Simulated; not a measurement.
# CrPbI: what a guessed cell relaxes into, part 2 of 4

Aim: relax a trial structure of CrPbI and see where it ends.

DFT PBE, scalar-relativistic, plane waves, PAW. Earlier steps stand in the parts before.

### Step 3. Rough relaxation on the coarse mesh

input.yaml

```yaml
crystal:
  lattice:
    - [4.53323008, 0.0, 0.0]
    - [-2.26661504, 3.92589269, 0.0]
    - [0.0, 0.0, 18.0]
  atoms:
    - { symbol: Cr, position: [0.33333333, 0.66666667, 0.44046749], spin: 3.0 }
    - { symbol: Pb, position: [0.33333333, 0.66666667, 0.59754957] }
    - { symbol: I, position: [0.66666667, 0.33333333, 0.40245043] }
  periodic: [true, true, false]
basis:
  ecutwfc: 420
kpoints:
  mp_grid: { grid: [6, 6, 1] }
hamiltonian:
  xc: pbe
scf:
  occupations: { method: gaussian, width: 0.1 }
  lower_state_search: "off"
output:
  forces: true
  stress: true
  eigenvalues: true
  populations: true
magnetization:
  spin_polarized: true
relax:
  adjacent_minimum: "off"
  f_tol: 0.04
  max_steps: 70
  cell: { stress_2d_tol: 0.16 }
```

Launch:

```sh
$ dft run input.yaml --threads 1 --pin off --max-ram 2560MiB --backend cpu --events-out ev --progress --plain --runs-dir out
```

Standard output:

```text
Warning: crystal.periodic: the lattice vector that does not repeat stood 0.000° off the slab's normal, 18.000 Å along it as the deck builds it. The run solves the slab on a vector along the normal, 30.824 Å long, with every atom where it was (on the deck's vector they left 14.49 Å outside them, and the widest stretch free of ions among them is 2.83 Å). A fractional position that the run reports is one of the run's cell, which starts as this one, and not of the deck's: it goes into a deck with that cell's vectors. The slab on that cell runs as it stands in a deck that lists each atom with its symbol and moment, types crystal.periodic and leaves out crystal.checkpoint, crystal.saddle_side, crystal.structure_sha256, crystal.space_group, crystal.setting, crystal.reduce_to_primitive, crystal.supercell, crystal.defects and each atom's wyckoff. Where those keys changed the vectors of the plane, lay the indices of each lattice_plane and lattice_line anew on these rows. Along the normal they count this vector already. An outside_sphere can name other atoms there (type this run's as sites). In the order of the run's atom list the slab is: crystal.lattice: [[4.53323008, 0.0, 0.0], [-2.26661504, 3.92589269, 0.0], [0.0, -0.0, 30.82356904]]; position: [0.33333333000000004, 0.6666666700000001, 0.2572192340773786]; position: [0.33333333000000004, 0.6666666700000001, 0.34895025446410793]; position: [0.6666666700000001, 0.3333333300000001, 0.2350184604060374];
Warning: the atoms were moved onto the symmetric positions of the space group found under crystal.symmetry.tolerance 1.0e-5 (fractional; no operation is sought that the atoms, as they stand in a round, miss by more than twice it, and no atom is moved by as much as it), and the run uses the moved positions. Before a round's move an operation carried an atom to 6.04e-8 Å from where it should land, the largest such distance. Atom 0 (counting from 0) moved farthest, by 2.62e-8 Å; the longest move in fractions of the cell, of whichever atom, is 4.7e-4 of the tolerance, in 1 round. To run the atoms as typed, lower crystal.symmetry.tolerance until the operations that they miss are no longer found, or set crystal.symmetry.detect: false (a key that needs symmetry detection or time reversal refuses this as the deck is read). The cell that the run holds for the slab and the positions used, fractions of it, in the order of the run's atom list, to be typed as slab_cell_height_set says: crystal.lattice: [[4.533230241381087, 0.0, 0.0], [-2.2666151206905436, 3.925892550239884, 0.0], [0.0, 0.0, 30.82356904]]; position: [0.3333333333333333, 0.6666666666666666, 0.2572192340773786]; position: [0.3333333333333333, 0.6666666666666666, 0.34895025446410793]; position: [0.6666666666666667, 0.3333333333333333, 0.2350184604060374]; The lattice was moved too: crystal.lattice misses the space group found at crystal.symmetry.tolerance 1.0e-5 in a digit that the deck types, which is why this is a warning: making the lattice exact moves one of its numbers by a whole unit of that number's last typed decimal, or more. The operation that it misses by the most changes a squared length by the fraction 1.23e-7. The run uses the lattice that is a stretch of the typed one, with no rotation, onto the one that keeps every operation to a double's rounding (on a very oblique basis the stretch itself rounds by more); the deck's lattice vector that moved farthest moved by 1.61e-7 Å. To run the lattice as typed, set crystal.symmetry.tolerance under 1.23e-7, the least fraction by which an operation that the lattice misses changes a squared length (the same key also sets how far an atom may lie from its image, so lowering it can lose operations that the atoms keep only within it), or set crystal.symmetry.detect: false, as for the atoms. crystal.lattice made exact, in Å and degrees: [[4.533230241381087, 0.0, 0.0], [-2.2666151206905436, 3.925892550239884, 0.0], [0.0, 0.0, 30.82356904]]. It is of the cell that the run set for the slab: pasted over the deck's crystal.lattice together with the atoms' positions on it (this notice's atoms.positions_frac where the atoms moved, else slab_cell_height_set's deck.positions_frac) it runs the same cell (given as lengths and angles, that cell in the form's own orientation, a rigid turn of the misfit's size from the one run here, for which a checkpoint.post_process_only pass over this run's state can be refused: where this run relaxes nothing, give such a pass this deck's own crystal.lattice, as typed; behind a relaxation, as crystal.lattice, the state's own cell, identity.cell in its checkpoint.json), and a matrix so pasted ends this notice, except on a very skew basis of the lattice, where the rounding of the pasted numbers themselves can read as a misfit: the cell is then moved again, and that move is told again. The lattice as run is in this notice's lattice.as_run_ang field (Run.prep()["deck_notices"] in Python, the deck_notice line of an events file, deck_notices of dft run --dry-run=json, or deck_notices in record.json in the deck's checkpoint.write directory).
Warning: RAYON_NUM_THREADS=1 ignored (pool sized by the plan → 1); use --threads N
crystal.periodic: the lattice vector that does not repeat stood 0.000° off the slab's normal, 18.000 Å along it as the deck builds it. The run solves the slab on a vector along the normal, 30.824 Å long, with every atom where it was (on the deck's vector they left 14.49 Å outside them, and the widest stretch free of ions among them is 2.83 Å). A fractional position that the run reports is one of the run's cell, which starts as this one, and not of the deck's: it goes into a deck with that cell's vectors. The slab on that cell runs as it stands in a deck that lists each atom with its symbol and moment, types crystal.periodic and leaves out crystal.checkpoint, crystal.saddle_side, crystal.structure_sha256, crystal.space_group, crystal.setting, crystal.reduce_to_primitive, crystal.supercell, crystal.defects and each atom's wyckoff. Where those keys changed the vectors of the plane, lay the indices of each lattice_plane and lattice_line anew on these rows. Along the normal they count this vector already. An outside_sphere can name other atoms there (type this run's as sites). In the order of the run's atom list the slab is: crystal.lattice: [[4.53323008, 0.0, 0.0], [-2.26661504, 3.92589269, 0.0], [0.0, -0.0, 30.82356904]]; position: [0.33333333000000004, 0.6666666700000001, 0.2572192340773786]; position: [0.33333333000000004, 0.6666666700000001, 0.34895025446410793]; position: [0.6666666700000001, 0.3333333300000001, 0.2350184604060374];
Engine: dft, x86_64-unknown-linux-gnu
Pseudopotentials: kind: paw
Pseudopotential: Cr, paw, valence charge 14, recommended cutoff 420 eV (normal), Cr.paw
Pseudopotential: Pb, paw, valence charge 14, recommended cutoff 420 eV (normal), Pb.paw
Pseudopotential: I, paw, valence charge 17, recommended cutoff 420 eV (normal), I.paw
Functional definition: PBE
  parameter kappa = 0.804
  parameter beta = 0.06672455060314922
  exchange = pbe_x(kappa = kappa, mu = beta*pi^2/3)
  correlation = pbe_c(beta = beta)
Crystal: 3 atoms, lattice volume = 548.566 Å³
Basis set: ecut = 420 eV, 10729 PW (Γ), exchange–correlation on 64×64×432 points (8 copies of the dense FFT grid, shifted against one another)
Bands: 29, of which v1, the nominal top of the filled ones, is band 23 counted from 1 (22 counted from 0)
Symmetry: 6 space group operations
Space group: P3m1 (ITA 156), of the structure as read, at distance tolerance 8.2e-5 Å
Magnetic group: BNS 156.49 (UNI 1279), of the structure as read, at distance tolerance 8.2e-5 Å
k-points: 7 of 36 (time reversal used)
Non-local potential: Cr, projectors of the file, l = 0: 3, l = 1: 2, l = 2: 3, l = 3: 1
Non-local potential: Pb, projectors of the file, l = 0: 2, l = 1: 2, l = 2: 2, l = 3: 2
Non-local potential: I, projectors of the file, l = 0: 2, l = 1: 2, l = 2: 2, l = 3: 2
PAW form: soft (Blöchl's): semilocal exchange-correlation on the pseudo side does not see the compensation charge
PAW one-centre angular grid: Cr, 590 points (default); XC on 64 Gauss nodes
PAW one-centre angular grid: Pb, 590 points (default); XC on 64 Gauss nodes
PAW one-centre angular grid: I, 590 points (default); XC on 64 Gauss nodes
Initial density: superposition of atomic densities (neutral atoms: chi_scale 0, normalization atom)
Starting moments: Σ|m| = 3 μB on 1 of 3 sites
Initial wavefunctions: pseudopotential atomic-orbital guess
Functional: x = pbe(κ = 0.804, μ = 0.2195149727645171), c = pbe(β = 0.06672455060314922)
SCF iter   1: F=—  HF=-22795.209735 eV  |F-HF|=—  |Δ(HF+E_count)|=         —  Δρ=1.89e-2 (↑1.18e-2 ↓1.89e-2)  dr2=1.21e1  dr2_m=1.15e-1  M=3.198 μB ∫|m|=3.613 μB  β_m=0.30  ethr=3.10e-3  ⟨swp⟩=12.9  Hψ=2573  notcnv=0
preconditioner: auto → LDOS  [metal: Δε(μ)=0.030 eV  Ē_g=5.448 eV  σ=0.100 eV  W_gap=0.16  n_scr=70 (ndim 8)  ℏωp=6.1 eV  f_vac=0.744  D(μ)=4.69/eV (n_scr^D=12)]
spin=Collinear: LDOS preconditioning applied to the charge; magnetization (m = ρ↑ − ρ↓) channel mixes plain (no charge-response kernel on spin).
SCF iter   2: F=—  HF=-22794.872680 eV  |F-HF|=—  |Δ(HF+E_count)|=   3.37e-1  Δρ=1.60e-2 (↑4.33e-3 ↓1.60e-2)  dr2=5.21e0  dr2_m=2.15e-1  M=3.278 μB ∫|m|=3.923 μB  β_m=0.30  ethr=3.10e-3  ⟨swp⟩=2.4  Hψ=632  notcnv=0  defer=15
Mixer restart at iter 2: flushing history
spin-set hold released at iteration 2 (the charge has settled, or the pull on large starting moments outlasts its swing): the magnetisation degrees of freedom join the quasi-Newton model from the next iteration; the mixer history was flushed
SCF iter   3: F=—  HF=-22794.780047 eV  |F-HF|=—  |Δ(HF+E_count)|=   9.26e-2  Δρ=1.29e-2 (↑3.04e-3 ↓1.29e-2)  dr2=1.65e0  dr2_m=2.79e-1  M=3.344 μB ∫|m|=4.230 μB  β_m=0.53  ethr=3.10e-3  ⟨swp⟩=2.1  Hψ=500  notcnv=0  defer=15
SCF iter   4: F=—  HF=-22794.923039 eV  |F-HF|=—  |Δ(HF+E_count)|=   1.43e-1  Δρ=5.19e-3 (↑2.67e-3 ↓5.19e-3)  dr2=1.61e-1  dr2_m=7.51e-2  M=3.426 μB ∫|m|=4.722 μB  β_m=0.68  ethr=3.10e-3  ⟨swp⟩=2.5  Hψ=573  notcnv=0  defer=15
SCF iter   5: F=—  HF=-22794.967640 eV  |F-HF|=—  |Δ(HF+E_count)|=   4.46e-2  Δρ=1.41e-3 (↑1.41e-3 ↓8.54e-4)  dr2=1.03e-1  dr2_m=1.30e-3  M=3.415 μB ∫|m|=5.097 μB  β_m=0.61  ethr=3.57e-4  ⟨swp⟩=3.9  Hψ=1026  notcnv=0  defer=17
SCF iter   6: F=—  HF=-22794.961252 eV  |F-HF|=—  |Δ(HF+E_count)|=   6.39e-3  Δρ=9.68e-4 (↑9.68e-4 ↓2.48e-4)  dr2=2.49e-2  dr2_m=1.10e-3  M=3.376 μB ∫|m|=5.099 μB  β_m=0.69  ethr=2.28e-4  ⟨swp⟩=2.1  Hψ=553  notcnv=0  defer=16
SCF iter   7: F=—  HF=-22794.962594 eV  |F-HF|=—  |Δ(HF+E_count)|=   1.34e-3  Δρ=5.81e-4 (↑5.81e-4 ↓1.43e-4)  dr2=8.43e-3  dr2_m=4.27e-4  M=3.333 μB ∫|m|=5.125 μB  β_m=0.78  ethr=5.52e-5  ⟨swp⟩=1.6  Hψ=428  notcnv=0  defer=16
SCF iter   8: F=—  HF=-22794.963009 eV  |F-HF|=—  |Δ(HF+E_count)|=   4.15e-4  Δρ=1.22e-4 (↑1.22e-4 ↓7.52e-5)  dr2=8.04e-4  dr2_m=8.77e-6  M=3.301 μB ∫|m|=5.152 μB  β_m=0.78  ethr=1.87e-5  ⟨swp⟩=2.1  Hψ=463  notcnv=0  defer=16
SCF iter   9: F=—  HF=-22794.963018 eV  |F-HF|=—  |Δ(HF+E_count)|=   9.56e-6  Δρ=4.01e-5 (↑3.91e-5 ↓4.01e-5)  dr2=6.86e-5  dr2_m=3.65e-6  M=3.297 μB ∫|m|=5.155 μB  β_m=0.89  ethr=1.79e-6  ⟨swp⟩=2.1  Hψ=541  notcnv=0  defer=16
SCF iter  10: F=—  HF=-22794.963209 eV  |F-HF|=—  |Δ(HF+E_count)|=   1.91e-4  Δρ=2.41e-5 (↑2.41e-5 ↓1.06e-5)  dr2=1.81e-5  dr2_m=7.51e-7  M=3.299 μB ∫|m|=5.149 μB  β_m=0.83  ethr=1.52e-7  ⟨swp⟩=2.7  Hψ=673  notcnv=0  defer=16
SCF iter  11: F=—  HF=-22794.963211 eV  |F-HF|=—  |Δ(HF+E_count)|=   1.55e-6  Δρ=1.95e-5 (↑1.95e-5 ↓3.17e-6)  dr2=7.36e-6  dr2_m=4.59e-7  M=3.299 μB ∫|m|=5.148 μB  β_m=0.74  ethr=4.01e-8  ⟨swp⟩=2.2  Hψ=545  notcnv=0  defer=16
SCF iter  12: F=—  HF=-22794.963211 eV  |F-HF|=—  |Δ(HF+E_count)|=   2.89e-7  Δρ=3.27e-6 (↑3.27e-6 ↓2.67e-6)  dr2=1.28e-7  dr2_m=2.95e-8  M=3.300 μB ∫|m|=5.148 μB  β_m=0.87  ethr=1.64e-8  ⟨swp⟩=1.6  Hψ=406  notcnv=0  defer=16
SCF iter  13: F=—  HF=-22794.963211 eV  |F-HF|=—  |Δ(HF+E_count)|=   3.44e-7  Δρ=4.31e-6 (↑4.31e-6 ↓7.20e-7)  dr2=1.86e-7  dr2_m=2.56e-8  M=3.299 μB ∫|m|=5.149 μB  β_m=0.87  ethr=2.22e-10  ⟨swp⟩=17.7  Hψ=2229  notcnv=0
SCF iter  14: F=-22794.963211 eV  HF=-22794.963211 eV  |F-HF|=6.41e-9  |Δ(HF+E_count)|=   4.70e-8  Δρ=8.33e-7 (↑8.33e-7 ↓4.75e-7)  dr2=6.88e-9  dr2_m=6.96e-10  M=3.299 μB ∫|m|=5.149 μB  ethr=2.22e-10  ⟨swp⟩=4.9  Hψ=1641  notcnv=0
SCF 1 converged in 14 iterations: F = -22794.963211 eV  dr2 = 6.88e-9
relax step   1: F+E_penalty+E_count = -22794.96321115 eV  Δ(F+E_penalty+E_count) = +0.000e0 eV  max|allowed force component| = 2.403e-1 eV/Å  Δτ_max = 0.0000 Å  P = -0.652 N/m  Ω = 548.566 Å³  fix = [c, alpha, beta]  reactions: c +0.000 N/m  (14 SCF iters, dr2 threshold 1.00e-7 eV, accepted)
[... from here on, the SCF cycles and remarks between the steps are left out ...]
relax step   2: F+E_penalty+E_count = -22795.00389295 eV  Δ(F+E_penalty+E_count) = -4.068e-2 eV  max|allowed force component| = 1.117e-1 eV/Å  Δτ_max = 0.1159 Å  P = -0.883 N/m  Ω = 535.280 Å³  energy of the carried Pulay correction = +3.333e-4 eV  fix = [c, alpha, beta]  reactions: c -0.000 N/m  (9 SCF iters, dr2 threshold 3.00e-7 eV, accepted)
relax step   3: F+E_penalty+E_count = -22795.07379568 eV  Δ(F+E_penalty+E_count) = -6.990e-2 eV  max|allowed force component| = 1.239e-1 eV/Å  Δτ_max = 0.1910 Å  P = -1.254 N/m  Ω = 500.844 Å³  energy of the carried Pulay correction = +1.236e-3 eV  fix = [c, alpha, beta]  reactions: c -0.000 N/m  (9 SCF iters, dr2 threshold 3.00e-7 eV, accepted)
relax step   4: F+E_penalty+E_count = -22795.24502573 eV  Δ(F+E_penalty+E_count) = -1.712e-1 eV  max|allowed force component| = 2.685e-1 eV/Å  Δτ_max = 0.1965 Å  P = -2.132 N/m  Ω = 451.085 Å³  energy of the carried Pulay correction = +2.652e-3 eV  fix = [c, alpha, beta]  reactions: c -0.000 N/m  (13 SCF iters, dr2 threshold 3.00e-7 eV, accepted)
relax step   5: F+E_penalty+E_count = -22795.43464140 eV  Δ(F+E_penalty+E_count) = -1.896e-1 eV  max|allowed force component| = 5.830e-1 eV/Å  Δτ_max = 0.1929 Å  P = -2.318 N/m  Ω = 404.589 Å³  energy of the carried Pulay correction = +4.109e-3 eV  fix = [c, alpha, beta]  reactions: c -0.000 N/m  (10 SCF iters, dr2 threshold 3.00e-7 eV, accepted)
relax step   6: F+E_penalty+E_count = -22795.51710140 eV  Δ(F+E_penalty+E_count) = -8.246e-2 eV  max|allowed force component| = 7.296e-1 eV/Å  Δτ_max = 0.0657 Å  P = +1.129 N/m  Ω = 359.943 Å³  energy of the carried Pulay correction = +5.648e-3 eV  fix = [c, alpha, beta]  reactions: c +0.000 N/m  (8 SCF iters, dr2 threshold 3.00e-7 eV, accepted)
relax step   7: F+E_penalty+E_count = -22795.53629508 eV  Δ(F+E_penalty+E_count) = -1.919e-2 eV  max|allowed force component| = 3.991e-1 eV/Å  Δτ_max = 0.1923 Å  P = +0.326 N/m  Ω = 345.622 Å³  energy of the carried Pulay correction = +6.174e-3 eV  fix = [c, alpha, beta]  reactions: c +0.000 N/m  (10 SCF iters, dr2 threshold 3.00e-7 eV, accepted)
relax step   8: F+E_penalty+E_count = -22795.56695803 eV  Δ(F+E_penalty+E_count) = -3.066e-2 eV  max|allowed force component| = 6.192e-2 eV/Å  Δτ_max = 0.1076 Å  P = +0.062 N/m  Ω = 358.643 Å³  energy of the carried Pulay correction = +5.695e-3 eV  fix = [c, alpha, beta]  reactions: c +0.000 N/m  (8 SCF iters, dr2 threshold 3.00e-7 eV, accepted)
relax step   9: F+E_penalty+E_count = -22795.56738823 eV  Δ(F+E_penalty+E_count) = -4.302e-4 eV  max|allowed force component| = 1.759e-3 eV/Å  Δτ_max = 0.0097 Å  P = -0.016 N/m  Ω = 358.318 Å³  energy of the carried Pulay correction = +5.707e-3 eV  fix = [c, alpha, beta]  reactions: c -0.000 N/m  (8 SCF iters, dr2 threshold 2.40e-7 eV, accepted)
relax step  10: F+E_penalty+E_count = -22795.56437906 eV  Δ(F+E_penalty+E_count) = +3.009e-3 eV  max|allowed force component| = 1.891e-3 eV/Å  Δτ_max = 0.0000 Å  P = -0.029 N/m  Ω = 358.318 Å³  fix = [c, alpha, beta]  reactions: c -0.000 N/m  stress off target by 2.92e-2 N/m on what of the cell is left free  SCF on the basis re-selected at this cell (its energy is not comparable with the rows above)  (10 SCF iters)
basis re-selected at this cell: Δ(F+E_penalty+E_count) = +3.009e-3 eV, ΔP = -0.013 N/m vs the last step (what re-selecting the basis moved, of the pressure what is left beyond the Pulay correction that the steps carried, after the strain that the cell walked since its last selection, with what the two solves' SCF thresholds leave and, on support functions, any second-order correction that the steps lacked; it is no measure of the basis error at this ecutwfc). The dense FFT grid was sized anew with the basis: this SCF ran on 25×25×216 points, the steps before it on 32×32×216, so part of this shift can come from that change (see relax.cell in the input reference). This SCF's stress stands 2.92e-2 N/m from its target on what of the cell is left free (relax.cell.stress_2d_tol is 1.60e-1 N/m) and its largest allowed force component is 1.89e-3 eV/Å (relax.f_tol is 4.00e-2 eV/Å): within both
SCF converged after 10 iterations
an eigenvalue changed by more than its tolerance at an iteration that met the thresholds in force, so the SCF went on 1 time: the last check found none over its tolerance
Magnetization: 4.5540 μB (24.7770 up, 20.2230 down)
Absolute magnetization: 4.6393 μB (∫|ρ↑−ρ↓|, with the PAW one-centre terms)
Spin contamination: 0.1004 ħ² per cell (⟨S²⟩ above its minimum at these occupations)
Per-site moments (μB) at R_I (Å): [(3.852551405381781, 1.1472376951389884), (0.042789035927633313, 1.1970380715982993), (-0.014781061199210988, 1.1472376951389884)]
Free energy (F): -22795.564379 eV
Harris-Foulkes:  -22795.564379 eV  (|F-HF|=7.28e-11)
Internal energy: -22795.555534 eV  (E = F + TS)
E sigma→0 (E₀):  -22795.559956 eV
Entropy (-TS):   -0.008845 eV (-2.948 meV/atom)
Fermi energy:    -4.045890 eV
--- Per-component energies (eV) ---
  E_band       = -1280.359315
  E_kinetic    = 818.408770
  E_local      = -90164.749105  (includes V_loc(G=0)·N_el)
  E_nonlocal   = 346.156262
  E_hartree    = 44577.106479
  E_xc         = -484.104642
  E_vxc        = -433.278526  (∫ρ·V_xc dr)
  E_paw        = -16423.954803  (= ΣΔE_a)
  E_vpaw       = -1001.110171  (= ΣTr[D̂ρ^β])
  E_aug_tail   = 0.000412  (compensation charges beyond the density's cutoff)
  E_ewald      = 38535.581092
  E_smearing   = -0.008845  (= −TS)
  E_closure    = 0.000000  (closes the sum)
  Σ components = -22795.564379   (vs F -22795.564379, Δ=0.00e0)
--- Forces (eV/Å), atoms counted from 1 ---
  atom   1  Cr     0.00000000    -0.00000000     0.00189039
  atom   2  Pb     0.00000000    -0.00000000    -0.00172796
  atom   3  I      0.00000000     0.00000000    -0.00016379
  max |Σ_I F_I| component: 1.36e-6 eV/Å
--- 2D stress c σ (N/m, compression-positive) ---
       -0.029170      -0.000000       0.000000
       -0.000000      -0.029170      -0.000000
        0.000000      -0.000000      -0.000000
  P = ½ c Tr σ = -0.0292 N/m
--- Band table (eV; the first three rows and the last of 14) ---
  k-point 0 ↑: bands = ["-76.7756", "-49.9043", "-49.8957", "-49.8957", "-49.8650", "-49.8650", "-48.2024", "-48.1643", "-48.1643", "-21.0362", "-20.9653", "-20.9653", "-20.8830", "-20.8830", "-18.5088", "-13.6722", "-9.5621", "-6.4819", "-6.4819", "-6.4251", "-5.7075", "-5.4592", "-5.4592", "-3.8433", "-3.8433", "-2.1582", "-0.5741 (-0.5828°)", "0.0003", "0.7937"]
[... 3 lines left out ...]
  ° read free of the cell's end (the report's vacuum.weakly_bound_levels)
--- Relaxed structure (9 steps of the walk, 9 accepted, 1 SCFs on fresh bases) ---
  F+E_penalty+E_count = -22795.56437906 eV   max|allowed force component| = 1.891e-3 eV/Å   (the final SCF, on the basis selected at the relaxed cell)
  cell:  # Å, volume = 358.3183 Å³
    - [3.6637659869776296, 2.8440722515240946e-34, 1.8374101681860453e-128]
    - [-1.8318829934888148, 3.1729144182439937, -2.587343513536484e-128]
    - [1.2493417752508877e-127, -1.3101069673851608e-127, 30.82356904]
  atoms:
    - { symbol: Cr, position: [0.33333333333333326, 0.6666666666666665, 0.2685413907493799] }
    - { symbol: Pb, position: [0.33333333333333326, 0.6666666666666665, 0.36268722028768235] }
    - { symbol: I, position: [0.6666666666666667, 0.33333333333333326, 0.2099593379104617] }
--- Löwdin populations: 3 sites ---
  site symbol       q [e]    m [muB]
     0     Cr     13.5027     4.3691
     1     Pb     14.0977     0.0815
     2      I     17.2044     0.0284
  spilling = 0.004339 (of n_electrons = 45.000000)
```

It took 4.9 min on 1 thread of Intel Xeon at 2.70GHz, shared host; peak memory 0.83 GiB.

Step by step:

```csv
step,energy from step 1 (eV/cell),largest force component (eV/Å),area (Å²)
1,0.0000,0.2403,17.797
2,-0.0407,0.1117,17.366
3,-0.1106,0.1239,16.249
4,-0.2818,0.2685,14.634
5,-0.4714,0.5830,13.126
6,-0.5539,0.7296,11.678
7,-0.5731,0.3991,11.213
8,-0.6037,0.0619,11.635
9,-0.6042,0.0018,11.625
10,-0.6012,0.0019,11.625
```

Step 1 is the start. The plane-wave basis is chosen anew at step 10, where the geometry repeats and the energy can jump. The program itself set the box along c to 30.8 Å, to cut off the images.

```csv
,before,after
a (Å),4.533,3.664
b (Å),4.533,3.664
γ (°),120.0,120.0
area (Å²/atom),5.93,3.87
thickness between outermost nuclei (Å),3.51,4.71
shortest distance (Å),2.705,2.781
layer group,p3m1 (No. 69),p3m1 (No. 69)
```

By site:

```csv
atom,moment in the atom's sphere (μB),Löwdin electrons
Cr1,3.85,13.50
Pb2,0.04,14.10
I3,-0.01,17.20
```

The Löwdin counts miss 0.20 of the 45 electrons, which the atomic orbitals do not span, so they are no charges.

(Continued in part 3 of 4.)
